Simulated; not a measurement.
# SiGe: Ti on a Si site, part 2 of 4

What does Ti on a Si site do to the electrons of SiGe? The defect is relaxed in a supercell and its densities are compared with the perfect crystal's.

DFT PBE, scalar-relativistic, plane waves, PAW.

**3. Relaxing the defect cell**

Atoms within 3.2 Å of the site are nudged at random by about 0.03 Å and given small starting moments, so that symmetry and spin can break.

input.yaml: that of step 2 with these lines changed.

```diff
@@ -6,3 +6,3 @@
   atoms:
-    - { symbol: Si, position: [0.60397, 0.270637, 0.0] }
+    - { symbol: Ti, position: [0.6050692341, 0.2667896887, -0.0010703923], spin: 0.5 }
     - { symbol: Si, position: [0.10397, 0.770637, 0.0] }
@@ -30,3 +30,3 @@
     - { symbol: Si, position: [0.187304, 0.020637, 0.833333] }
-    - { symbol: Ge, position: [0.416863, 0.083529, 0.0] }
+    - { symbol: Ge, position: [0.4196935821, 0.0834193707, 0.00241146], spin: 0.5 }
     - { symbol: Ge, position: [0.916863, 0.583529, 0.0] }
@@ -42,6 +42,6 @@
     - { symbol: Ge, position: [0.58353, 0.750196, 0.833333] }
-    - { symbol: Ge, position: [0.833529, 0.166863, 0.0] }
+    - { symbol: Ge, position: [0.8313774177, 0.165839207, -6.49114e-05], spin: 0.5 }
     - { symbol: Ge, position: [0.333529, 0.666863, 0.0] }
     - { symbol: Ge, position: [0.166862, 0.000196, 0.166667] }
-    - { symbol: Ge, position: [0.666862, 0.500196, 0.166667] }
+    - { symbol: Ge, position: [0.6612150456, 0.4992801127, 0.1628059978], spin: 0.5 }
     - { symbol: Ge, position: [0.500196, 0.83353, 0.333333] }
@@ -52,4 +52,6 @@
     - { symbol: Ge, position: [0.666862, 0.000196, 0.666667] }
-    - { symbol: Ge, position: [0.500196, 0.33353, 0.833333] }
+    - { symbol: Ge, position: [0.5006969206, 0.3268782901, 0.8330086181], spin: 0.5 }
     - { symbol: Ge, position: [0.000196, 0.83353, 0.833333] }
+magnetization:
+  spin_polarized: true
 basis:
@@ -67,5 +69,10 @@
   stress: false
-  eigenvalues: true
+  eigenvalues: false
   bader: false
-  write_density: true
+  write_density: false
   volumetric_format: npy
+  populations: true
+relax:
+  adjacent_minimum: "off"
+  max_steps: 30
+  f_tol: 0.05
```

Launch:

```bash
$ dft run input.yaml --threads 8 --pin off --max-ram 16384MiB --backend cpu --events-out ev --progress --plain --runs-dir out
```

Log:

```text
settings of this run that can trade accuracy for cost: output.eigenvalues: false. Do not mix this run's numbers with those of runs without the same settings; the input reference describes each key
Warning: RAYON_NUM_THREADS=8 ignored (pool sized by the plan → 8); use --threads N
Engine: dft, aarch64-unknown-linux-gnu
Pseudopotentials: kind: paw
Pseudopotential: Ti, paw, valence charge 12, recommended cutoff 420 eV (normal), Ti.paw
Pseudopotential: Si, paw, valence charge 4, recommended cutoff 420 eV (normal), Si.paw
Pseudopotential: Ge, paw, valence charge 14, recommended cutoff 420 eV (normal), Ge.paw
Functional definition: PBE
  parameter kappa = 0.804
  parameter beta = 0.06672455060314922
  exchange = pbe_x(kappa = kappa, mu = beta*pi^2/3)
  correlation = pbe_c(beta = beta)
Crystal: 48 atoms, lattice volume = 1021.985 Å³
Basis set: ecut = 420 eV, 20009 PW (Γ), exchange–correlation on 128×128×180 points (8 copies of the dense FFT grid, shifted against one another)
Bands: 270, of which v1, the nominal top of the filled ones, is band 220 counted from 1 (219 counted from 0)
Symmetry: 1 space group operations
Space group: P1 (ITA 1), of the structure as read, at distance tolerance 1.0e-4 Å
Magnetic group: BNS 1.1 (UNI 1), of the structure as read, at distance tolerance 1.0e-4 Å
k-points: 8
Non-local potential: Ti, projectors of the file, l = 0: 3, l = 1: 2, l = 2: 3, l = 3: 1
Non-local potential: Si, projectors of the file, l = 0: 2, l = 1: 2, l = 2: 2
Non-local potential: Ge, projectors of the file, l = 0: 2, l = 1: 2, l = 2: 3, l = 3: 1
PAW form: soft (Blöchl's): semilocal exchange-correlation on the pseudo side does not see the compensation charge
PAW one-centre angular grid: Ti, 590 points (default); XC on 64 Gauss nodes
PAW one-centre angular grid: Si, 110 points (default); XC on 64 Gauss nodes
PAW one-centre angular grid: Ge, 590 points (default); XC on 64 Gauss nodes
Initial density: superposition of atomic densities (chi_scale 0.1, normalization cell, long waves kept (reshape's long-wave potential 0.13 eV rms))
Starting moments: Σ|m| = 2.5 μB on 5 of 48 sites
Initial wavefunctions: pseudopotential atomic-orbital guess
Functional: x = pbe(κ = 0.804, μ = 0.2195149727645171), c = pbe(β = 0.06672455060314922)
SCF iter   1: F=—  HF=-120191.909180 eV  |F-HF|=—  |Δ(HF+E_count)|=         —  Δρ=2.16e-2 (↑2.05e-2 ↓2.16e-2)  dr2=2.27e1  dr2_m=6.13e-2  M=0.386 μB ∫|m|=0.941 μB  β_m=0.30  ethr=3.10e-3  ⟨swp⟩=6.0  Hψ=18470  notcnv=0  defer=11
Mixer restart at iter 1: flushing history
preconditioner: auto → Kerker (q_TF=auto, 2.371 Å⁻¹)  [metal: Δε(μ)=0.009 eV  Ē_g=7.911 eV  σ=0.050 eV  W_gap=0.10  n_scr=220 (ndim 8)  ℏωp=16.1 eV  f_vac=0.000  D(μ)=8.41/eV (n_scr^D=32)]
spin=Collinear: Kerker preconditioning applied to the charge; magnetization (m = ρ↑ − ρ↓) channel mixes plain (no charge-response kernel on spin).
SCF iter   2: F=—  HF=-120195.700701 eV  |F-HF|=—  |Δ(HF+E_count)|=    3.79e0  Δρ=1.68e-2 (↑1.58e-2 ↓1.68e-2)  dr2=1.51e1  dr2_m=3.77e-2  M=0.310 μB ∫|m|=0.815 μB  β_m=0.65  ethr=3.10e-3  ⟨swp⟩=2.5  Hψ=5132  notcnv=0  defer=490
SCF iter   3: F=—  HF=-120198.791879 eV  |F-HF|=—  |Δ(HF+E_count)|=    3.09e0  Δρ=3.45e-3 (↑3.45e-3 ↓3.44e-3)  dr2=1.92e0  dr2_m=6.57e-3  M=0.004 μB ∫|m|=0.425 μB  β_m=0.70  ethr=3.10e-3  ⟨swp⟩=3.0  Hψ=5342  notcnv=0  defer=680
SCF iter   4: F=—  HF=-120198.608366 eV  |F-HF|=—  |Δ(HF+E_count)|=   1.84e-1  Δρ=2.79e-3 (↑2.79e-3 ↓2.12e-3)  dr2=5.89e-1  dr2_m=2.70e-3  M=0.000 μB ∫|m|=0.244 μB  β_m=0.70  ethr=4.36e-4  ⟨swp⟩=2.4  Hψ=8516  notcnv=0  defer=686
SCF iter   5: F=—  HF=-120198.776391 eV  |F-HF|=—  |Δ(HF+E_count)|=   1.68e-1  Δρ=1.02e-3 (↑1.02e-3 ↓8.50e-4)  dr2=1.08e-1  dr2_m=8.71e-4  M=0.000 μB ∫|m|=0.139 μB  β_m=0.85  ethr=1.34e-4  ⟨swp⟩=3.0  Hψ=8031  notcnv=0  defer=686
preconditioner: auto → Resta (q_TF=auto, 2.371 Å⁻¹)  ε∞=5.2  [insulator: Δε(μ)=0.405 eV  Ē_g=7.860 eV  σ=0.050 eV  W_gap=1.00  n_scr=220 (ndim 8)  ℏωp=16.1 eV  f_vac=0.003  D(μ)=0.00/eV (n_scr^D=0)  ε∞_Penn≈5.2]
spin=Collinear: Resta preconditioning applied to the charge; magnetization (m = ρ↑ − ρ↓) channel mixes plain (no charge-response kernel on spin).
SCF iter   6: F=—  HF=-120198.790836 eV  |F-HF|=—  |Δ(HF+E_count)|=         —  Δρ=1.35e-3 (↑9.55e-4 ↓1.35e-3)  dr2=1.02e-1  dr2_m=4.28e-4  M=0.000 μB ∫|m|=0.029 μB  β_m=0.85  ethr=2.46e-5  ⟨swp⟩=2.0  Hψ=7994  notcnv=0  defer=687
SCF iter   7: F=—  HF=-120198.807506 eV  |F-HF|=—  |Δ(HF+E_count)|=   1.67e-2  Δρ=6.76e-4 (↑6.76e-4 ↓6.28e-4)  dr2=2.18e-2  dr2_m=2.43e-5  M=-0.000 μB ∫|m|=0.012 μB  β_m=0.72  ethr=2.33e-5  ⟨swp⟩=2.6  Hψ=8001  notcnv=0  defer=687
SCF iter   8: F=—  HF=-120198.809156 eV  |F-HF|=—  |Δ(HF+E_count)|=   1.65e-3  Δρ=1.81e-4 (↑1.81e-4 ↓1.41e-4)  dr2=1.00e-3  dr2_m=1.25e-5  M=0.000 μB ∫|m|=0.007 μB  β_m=0.86  ethr=4.95e-6  ⟨swp⟩=2.2  Hψ=8546  notcnv=0  defer=694
SCF iter   9: F=—  HF=-120198.809782 eV  |F-HF|=—  |Δ(HF+E_count)|=   6.26e-4  Δρ=4.22e-5 (↑4.22e-5 ↓4.00e-5)  dr2=8.79e-5  dr2_m=1.52e-7  M=-0.000 μB ∫|m|=0.001 μB  β_m=0.84  ethr=2.28e-7  ⟨swp⟩=2.0  Hψ=7840  notcnv=0  defer=696
SCF iter  10: F=—  HF=-120198.809853 eV  |F-HF|=—  |Δ(HF+E_count)|=   7.03e-5  Δρ=1.42e-5 (↑1.10e-5 ↓1.42e-5)  dr2=9.64e-6  dr2_m=1.59e-7  M=-0.000 μB ∫|m|=0.001 μB  β_m=0.86  ethr=2.00e-8  ⟨swp⟩=2.0  Hψ=7840  notcnv=0  defer=696
SCF iter  11: F=-120198.809858 eV  HF=-120198.809862 eV  |F-HF|=3.35e-6  |Δ(HF+E_count)|=   8.99e-6  Δρ=7.04e-6 (↑7.04e-6 ↓5.69e-6)  dr2=3.55e-6  dr2_m=1.02e-8  M=-0.000 μB ∫|m|=0.000 μB  ethr=2.19e-9  ⟨swp⟩=1.0  Hψ=12224  notcnv=0
WARN: the starting moments were not kept: the SCF closed with an absolute magnetisation of 3.2e-4 μB, where they sum to 2.5 μB in size (5 sites). That is at most 0.1 of that sum. Measured as dr2_m measures the in/out step, that magnetisation stands 8.8e-9 eV from none, at or under the dr2_threshold of 6.3e-5 eV: it is no larger than a step whose dr2_m would equal this threshold. The system may hold no moment; this SCF shows only that its start led to no more than that. To try another start: raise the starting moments (crystal.atoms[].spin, magnetization.per_species, magnetization.initial_magnetization, or on a non-collinear deck that types none of these the spinor_matrix: blocks that start its atoms; where the total moment is fixed, keep their sum and leave initial_magnetization as it is; typed ones take the place of any that the run laid by itself, positive ones on a crystal's lanthanoids without a Hubbard term where scf.initial_density.shell_occupations: [] is typed) or, if the notice of its spin-set hold's release reads "site moments contracting" or "site moments show no strong build", lengthen the hold (scf.mixing.spin_hold: { on: { confirm: 4 } }). Each may lead to a state that holds a moment. A second SCF, from the converged charge density, with the starting moments and any scf.initial_density.shell_occupations laid on it anew, would have followed, and was not run: the deck does not ask for one (magnetization.retry_lost_moments is false, the default). To let it run, set magnetization.retry_lost_moments: true and run the deck again, where that key's refused combinations let it; where memory then withholds it, that run's warning says so.
SCF 1 converged in 11 iterations: F = -120198.809858 eV  dr2 = 3.55e-6
relax step   1: F+E_penalty+E_count = -120198.80985842 eV  Δ(F+E_penalty+E_count) = +0.000e0 eV  max|allowed force component| = 1.386e0 eV/Å  Δτ_max = 0.0000 Å  (11 SCF iters, dr2 threshold 6.25e-5 eV, accepted)
[... 14 lines left out ...]
relax step   2: F+E_penalty+E_count = -120199.17764609 eV  Δ(F+E_penalty+E_count) = -3.678e-1 eV  max|allowed force component| = 1.369e-1 eV/Å  Δτ_max = 0.1330 Å  (6 SCF iters, dr2 threshold 1.00e-4 eV, accepted)
[... 12 lines left out ...]
relax step   3: F+E_penalty+E_count = -120199.19064202 eV  Δ(F+E_penalty+E_count) = -1.300e-2 eV  max|allowed force component| = 1.772e-2 eV/Å  Δτ_max = 0.0179 Å  (8 SCF iters, accepted)
SCF converged after 8 iterations
Magnetization: 0.0000 μB (220.0000 up, 220.0000 down)
Absolute magnetization: 0.0000 μB (∫|ρ↑−ρ↓|, with the PAW one-centre terms)
Spin contamination: 0.0000 ħ² per cell (⟨S²⟩ above its minimum at these occupations)
Per-site moments (μB) at R_I (Å): [(1.4302887263814084e-6, 1.02768741589064), (-7.609895553176556e-9, 0.9900499067248181), (-1.9082874241077735e-8, 0.9835116813398128), (-1.7166456776993258e-8, 0.9817818983617259), (-4.322858956656699e-8, 0.9824848131677382), (-5.227256182643053e-8, 0.9840334510129471), (-2.9976046234065386e-9, 0.986805335458136), (-1.0317029405408802e-8, 0.9866778947167403), (-3.383767955092917e-8, 0.9827235576294554), (-2.760776497947864e-8, 0.9835205593512873), (-4.469340410563072e-8, 0.9827655339494986), (-1.2927122826823866e-8, 0.9837177819768123), (-2.0251452743593147e-8, 0.9864707587952086), (-1.2775482681437659e-8, 0.9858871239759114), (1.166910685592309e-8, 0.9860449955093739), (-3.952950635900386e-8, 0.9859048746805279), (2.9042582536076134e-10, 0.9880108382204463), (5.989036004195429e-10, 0.9872541145456543), (-4.9746500769243766e-9, 0.9876645795275126), (-6.777366983538282e-10, 0.9877001705430193), (1.5809057906072775e-10, 0.9880186191988237), (-7.164814017108711e-9, 0.9875136327273658), (-3.6262228929898535e-8, 0.986189087091051), (-3.0613604121482496e-8, 0.9868791433296358), (-8.064822065631322e-8, 0.9858871239759114), (-1.112121365125255e-8, 0.9928452048773411), (1.7257257028577929e-9, 0.9860187565891615), (2.400818166663086e-9, 0.986563060505822), (2.8421881865930264e-9, 0.9859048746805279), (1.5099018174248143e-9, 0.9877001705430193), (-2.599880124498546e-9, 0.9878347120674891), (-4.161362446395922e-10, 0.9879179517484399), (5.362824750374759e-9, 0.986189087091051), (4.733454701894272e-9, 0.9876645795275126), (5.84160544754431e-9, 0.9866392687710118), (6.681516479007627e-9, 0.9862953913265998), (-1.1906715599358725e-7, 0.9835116813398128), (-6.941047439849804e-9, 0.98852107029394), (-2.895306963552877e-8, 0.9825652405964868), (-6.925867724035086e-8, 0.9817818983617259), (-2.5925930619407905e-8, 0.9827018530052922), (4.535353325019875e-9, 0.9881546675353314), (-4.941270581293146e-9, 0.9831150931351631), (-2.422281597485669e-8, 0.9824848131677382), (-1.2422012235183155e-8, 0.9831308518666182), (1.594201638945583e-9, 0.9877642637335873), (-7.685446489253577e-8, 0.9827655339494986), (-1.9973146783100955e-8, 0.9827235576294554)]
Free energy (F): -120199.190642 eV
Harris-Foulkes:  -120199.190642 eV  (|F-HF|=2.03e-8)
Internal energy: -120199.190642 eV  (E = F + TS)
E sigma→0 (E₀):  -120199.190642 eV
Fermi energy:    7.761673 eV
--- Per-component energies (eV) ---
  E_band       = -3820.476249
  E_kinetic    = 3882.021637
  E_local      = -64788.223665  (includes V_loc(G=0)·N_el)
  E_nonlocal   = 10663.059624
  E_hartree    = 28467.621797
  E_xc         = -3183.224228
  E_vxc        = -2751.865344  (∫ρ·V_xc dr)
  E_paw        = -61329.026479  (= ΣΔE_a)
  E_vpaw       = -7760.716755  (= ΣTr[D̂ρ^β])
  E_aug_tail   = 0.008037  (compensation charges beyond the density's cutoff)
  E_ewald      = -33911.427366
  E_smearing   = -0.000000  (= −TS)
  E_closure    = -0.000000  (closes the sum)
  Σ components = -120199.190642   (vs F -120199.190642, Δ=0.00e0)
--- Forces (eV/Å), atoms counted from 1 ---
  atom   1  Ti    -0.00315217    -0.00667992    -0.00609952
  atom   2  Si    -0.00568245     0.00881293    -0.01139789
  atom   3  Si     0.00350204    -0.00528462    -0.00306447
  atom   4  Si    -0.01164500    -0.01538879    -0.00969495
  atom   5  Si     0.00098786    -0.00390179    -0.00402591
  atom   6  Si     0.00731241     0.00835977    -0.00494716
  atom   7  Si     0.00873840     0.00680932    -0.00369973
  atom   8  Si    -0.00530170    -0.01288719    -0.00033651
  atom   9  Si     0.00258172     0.00049856    -0.00375894
  atom  10  Si    -0.00189741     0.01597251    -0.00878752
  atom  11  Si     0.00007757    -0.00048624    -0.00406164
  atom  12  Si     0.00556056     0.00075721    -0.00361367
  atom  13  Si     0.00300869    -0.00514377     0.01154122
  atom  14  Si    -0.00140369     0.00536723    -0.00743955
  atom  15  Si    -0.00144684     0.00374302    -0.00122002
  atom  16  Si    -0.00037775    -0.01161620     0.00649893
  atom  17  Si     0.00081192    -0.00015937     0.01195891
  atom  18  Si    -0.00216323    -0.00121857     0.00088512
  atom  19  Si     0.00128805     0.00345159     0.00715352
  atom  20  Si    -0.00110975    -0.00497573     0.00421054
  atom  21  Si    -0.00134196    -0.00247576     0.01008048
  atom  22  Si     0.00225624     0.00270253     0.00037588
  atom  23  Si     0.00085117     0.00091358     0.00912174
  atom  24  Si    -0.00264693     0.00116003    -0.01416079
  atom  25  Ge    -0.00600848    -0.01089122     0.01409926
  atom  26  Ge    -0.00678853     0.00590690    -0.00299938
  atom  27  Ge     0.00307359    -0.00551513    -0.00287804
  atom  28  Ge     0.00628690     0.00732647    -0.00057383
  atom  29  Ge    -0.00329347     0.00181439     0.00910225
  atom  30  Ge     0.00038126    -0.00379164    -0.00465966
  atom  31  Ge     0.00304343     0.00095434    -0.00610421
  atom  32  Ge     0.00085585    -0.00606023    -0.00608822
  atom  33  Ge    -0.00670032    -0.00128881     0.00244428
  atom  34  Ge     0.00190501    -0.00122212    -0.00241348
  atom  35  Ge    -0.00449136    -0.00411178     0.00208893
  atom  36  Ge     0.00108017     0.00433981     0.00403191
  atom  37  Ge     0.00680557    -0.00564114     0.00141193
  atom  38  Ge     0.00592668    -0.00305685     0.00082818
  atom  39  Ge     0.00199283    -0.00120585    -0.00256750
  atom  40  Ge    -0.01771860     0.01243519     0.00916316
  atom  41  Ge    -0.00410416    -0.00680963     0.00569902
  atom  42  Ge    -0.00118481     0.00558642    -0.00442243
  atom  43  Ge    -0.00175722    -0.00111564    -0.00334235
  atom  44  Ge     0.00185507     0.00899287     0.00208709
  atom  45  Ge     0.00879085     0.00523192     0.00234095
  atom  46  Ge     0.00287747    -0.00252551    -0.00039718
  atom  47  Ge     0.00421365     0.01166813     0.01069862
  atom  48  Ge     0.00412360     0.00063947    -0.00305880
  max |Σ_I F_I| component: 2.73e-5 eV/Å
--- Relaxed structure (3 steps of the walk, 3 accepted, 0 SCFs on fresh bases) ---
  F+E_penalty+E_count = -120199.19064202 eV   max|allowed force component| = 1.772e-2 eV/Å
  atoms:
    - { symbol: Ti, position: [0.6043977903606095, 0.2706610808881896, 1.3234096372105597e-5] }
    - { symbol: Si, position: [0.1028765980231951, 0.7690225925994676, -0.00047892769979654415] }
    - { symbol: Si, position: [0.9386395254414999, 0.10309949457667894, 0.16754391460111584] }
    - { symbol: Si, position: [0.4370662038657196, 0.6063928836446659, 0.16912014320127616] }
    - { symbol: Si, position: [0.2704437901178876, 0.9362954074579461, 0.3339944873892859] }
    - { symbol: Si, position: [0.7708974868575327, 0.43810919180585656, 0.3347843274247943] }
    - { symbol: Si, position: [0.6041481967127911, 0.7705100729521289, 0.500308567490843] }
    - { symbol: Si, position: [0.10341746984785417, 0.2704962471420135, 0.49963523651215036] }
    - { symbol: Si, position: [0.936496255306421, 0.6021015745327484, 0.665609472926361] }
    - { symbol: Si, position: [0.4353717788597231, 0.10252580965545602, 0.6637097295412013] }
    - { symbol: Si, position: [0.2687009706798931, 0.4368383130820645, 0.8312714050370507] }
    - { symbol: Si, position: [0.7709259897328278, 0.9356284829166067, 0.8323632294280983] }
    - { symbol: Si, position: [0.025036729096387378, 0.3540034438593167, 2.9544086577126816e-5] }
    - { symbol: Si, position: [0.5188551664200228, 0.850615468174213, 1.7164271994329905e-5] }
    - { symbol: Si, position: [0.3517354235820117, 0.18523826873697477, 0.16773019347142384] }
    - { symbol: Si, position: [0.8558366647299452, 0.6908320933610197, 0.1688211076842426] }
    - { symbol: Si, position: [0.6874306713852711, 0.021024333471524437, 0.33361711965173735] }
    - { symbol: Si, position: [0.18741576126145007, 0.5201780061397765, 0.33352138624720884] }
    - { symbol: Si, position: [0.020336215444774042, 0.8537848858729791, 0.5003961552846287] }
    - { symbol: Si, position: [0.5202974469383816, 0.3535907566878598, 0.4997568772847445] }
    - { symbol: Si, position: [0.3537711771551335, 0.6873705176527142, 0.6663612147756361] }
    - { symbol: Si, position: [0.8538499121736909, 0.18668657456608195, 0.6664966327244004] }
    - { symbol: Si, position: [0.6867026338121647, 0.5219139257588498, 0.8313998420552831] }
    - { symbol: Si, position: [0.1847948934649714, 0.0180154718690278, 0.8325950420436211] }
    - { symbol: Ge, position: [0.41146551957151817, 0.0777892519586065, 0.00041943714528190623] }
    - { symbol: Ge, position: [0.9153992328684517, 0.5819074606754641, -1.3708913224913521e-5] }
    - { symbol: Ge, position: [0.7496266584010658, 0.9179184895075991, 0.16640901783054501] }
    - { symbol: Ge, position: [0.25227220019153873, 0.41692707578740695, 0.16780498336061078] }
    - { symbol: Ge, position: [0.0849377240519989, 0.7503409804330019, 0.33455862237987144] }
    - { symbol: Ge, position: [0.5832575104547774, 0.2502189858543167, 0.33320634622449574] }
    - { symbol: Ge, position: [0.41731801730454354, 0.5834885188232971, 0.5000573118413905] }
    - { symbol: Ge, position: [0.9172067230280616, 0.08344695638387584, 0.49997333462677696] }
    - { symbol: Ge, position: [0.7506061772129371, 0.41611058651647104, 0.6658129048273809] }
    - { symbol: Ge, position: [0.2500490004374275, 0.916993428473441, 0.6667909588665237] }
    - { symbol: Ge, position: [0.0844399001283917, 0.24912079210083288, 0.8322155511883668] }
    - { symbol: Ge, position: [0.5830436162844335, 0.7515042462970662, 0.8335767856602054] }
    - { symbol: Ge, position: [0.8450280159375814, 0.16344227460664057, 1.6111291543496886e-5] }
    - { symbol: Ge, position: [0.3325088030227958, 0.6637973208488595, -1.0607160571135532e-5] }
    - { symbol: Ge, position: [0.1665144661991468, -0.002587660755911462, 0.1677122606903056] }
    - { symbol: Ge, position: [0.669874162570507, 0.5110322706558822, 0.173502582912606] }
    - { symbol: Ge, position: [0.5003592771000516, 0.8359617239299006, 0.33506375763435914] }
    - { symbol: Ge, position: [-0.00010636638662057224, 0.33391962044664725, 0.33321589915528066] }
    - { symbol: Ge, position: [0.8339012441514357, 0.6675759166365494, 0.5011028085233933] }
    - { symbol: Ge, position: [0.332048204733187, 0.16664135476220068, 0.4979713380835517] }
    - { symbol: Ge, position: [0.16571348130864605, 0.5007842623003218, 0.6653265538131251] }
    - { symbol: Ge, position: [0.6665859328331785, 0.0004047226797269862, 0.6664983116023421] }
    - { symbol: Ge, position: [0.4964494457208276, 0.3358461538275062, 0.8256452284200789] }
    - { symbol: Ge, position: [-0.0013234982960400364, 0.8299200390461372, 0.8316178826655123] }
--- Löwdin populations: 48 sites ---
  site symbol       q [e]    m [muB]
     0     Ti     11.1509     0.0000
     1     Si      3.8944    -0.0000
     2     Si      3.8806    -0.0000
     3     Si      3.8793    -0.0000
     4     Si      3.8938    -0.0000
     5     Si      3.8808    -0.0000
     6     Si      3.8897    -0.0000
     7     Si      3.8897    -0.0000
     8     Si      3.8941    -0.0000
     9     Si      3.8804    -0.0000
    10     Si      3.8798    -0.0000
    11     Si      3.8807    -0.0000
    12     Si      3.8765    -0.0000
    13     Si      3.8778    -0.0000
    14     Si      3.8776     0.0000
    15     Si      3.8763    -0.0000
    16     Si      3.8879     0.0000
    17     Si      3.8891     0.0000
    18     Si      3.8881    -0.0000
    19     Si      3.8882     0.0000
    20     Si      3.8879     0.0000
    21     Si      3.8892    -0.0000
    22     Si      3.8765    -0.0000
    23     Si      3.8779    -0.0000
    24     Ge     14.2868    -0.0000
    25     Ge     14.0601    -0.0000
    26     Ge     14.0476     0.0000
    27     Ge     14.0473     0.0000
    28     Ge     14.0513     0.0000
    29     Ge     14.0476     0.0000
    30     Ge     14.0512    -0.0000
    31     Ge     14.0511     0.0000
    32     Ge     14.0512     0.0000
    33     Ge     14.0476     0.0000
    34     Ge     14.0474     0.0000
    35     Ge     14.0475     0.0000
    36     Ge     14.2837    -0.0000
    37     Ge     14.0491    -0.0000
    38     Ge     14.0458    -0.0000
    39     Ge     14.2845    -0.0000
    40     Ge     14.0476    -0.0000
    41     Ge     14.0489     0.0000
    42     Ge     14.0465    -0.0000
    43     Ge     14.0467    -0.0000
    44     Ge     14.0474    -0.0000
    45     Ge     14.0487     0.0000
    46     Ge     14.2843    -0.0000
    47     Ge     14.0456    -0.0000
  spilling = 0.003177 (of n_electrons = 440.000000)
settings of this run that can trade accuracy for cost: output.eigenvalues: false. Do not mix this run's numbers with those of runs without the same settings; the input reference describes each key
```

Run time: 5.2 min. Hardware: 8 threads of Arm Neoverse N1, shared host; peak memory 10 GiB.

```csv
step,energy from step 1 (eV),largest force component (eV/Å)
1,0.000,1.386
2,-0.368,0.137
3,-0.381,0.018
```

(Continued in part 3 of 4.)
